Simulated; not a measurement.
# SiC (F-43m): from the listed cell to zero pressure

Aim: the volume at which the pressure of SiC (F-43m) vanishes.

Method: DFT r²SCAN and PBE (the runs whose input is shown use PBE), scalar-relativistic, plane waves, PAW.

## (1) The structure to begin with

Symmetry: F-43m, No. 216, cubic system. The conventional cell has a = 4.358 Å, b = 4.358 Å, c = 4.358 Å, α = 90.00°, β = 90.00°, γ = 90.00°. Si (site symmetry -43m) is surrounded by 4 C at 1.89 Å. C (site symmetry -43m) is surrounded by 4 Si at 1.89 Å.

Structure file:

```
Si C
1.0
     0.00000    2.17900    2.17900
     2.17900    0.00000    2.17900
     2.17900    2.17900    0.00000
Si C
1 1
Direct
  0.00000 0.00000 0.00000
  0.25000 0.25000 0.25000
```

## (2) First run, at the start cell

File input.yaml:

```yaml
crystal:
  lattice:
    - [0.0, 2.179, 2.179]
    - [2.179, 0.0, 2.179]
    - [2.179, 2.179, 0.0]
  atoms:
    - { symbol: Si, position: [0.0, 0.0, 0.0] }
    - { symbol: C, position: [0.25, 0.25, 0.25] }
basis:
  ecutwfc: 420
  ecutrho_ratio: 4
kpoints:
  mp_grid: { grid: [8, 8, 8] }
hamiltonian:
  xc: pbe
scf:
  occupations: { method: gaussian, width: 0.05 }
output:
  forces: true
  stress: true
  eigenvalues: true
```

Command:

```bash
dft run input.yaml --threads 1 --pin off --max-ram 2560MiB --backend cpu --events-out ev --progress --plain --runs-dir out
```

Further steps of the session: A new volume, run 2; Volume adjusted, run 3; Another level, run 4; A new volume, run 5; A new volume, run 6.

What does the calculation give? Wanted: volume; pressure; conventional cell; gap on the mesh.

**Answer**, as computed:

| quantity | value |
| --- | --- |
| volume | 10.334 Å³/atom |
| pressure | 0.01 GPa |
| conventional cell | a = 4.356 Å, b = 4.356 Å, c = 4.356 Å, α = 90.00°, β = 90.00°, γ = 90.00° |
| gap on the mesh | 1.71 eV |

In words: The volume went from 10.35 to 10.33 Å³/atom (-0.1 %), where 0.01 GPa is left. A measured lattice constant a of SiC is 4.3589 Å (powder; quoted in “On-Demand CMOS-Compatible Fabrication of Ultrathin Self-Aligned SiC Nanowire Arrays”, 2018, pmc:6267454); the calculated 4.356 Å misses it by -0.1 %. The calculation has no thermal expansion or zero-point motion.

These are semilocal Kohn-Sham gaps, which aren't the measured quantity. Such gaps usually fall short of the measured ones.

**Sources of the measured values.**

From “On-Demand CMOS-Compatible Fabrication of Ultrathin Self-Aligned SiC Nanowire Arrays”, 2018, pmc:6267454, for a powder of SiC: lattice constant a 4.3589 Å.

Wall time of the runs with 2 atoms in the input: PBE single point (3 runs), 0.91 to 0.96 s each; r2SCAN single point (3 runs), 2.4 to 2.5 s each. They ran on one thread of AMD EPYC 7R43 (Zen 3). The times give a sense of scale, and aren't a controlled comparison. The hosts were shared, and the program was a development build.
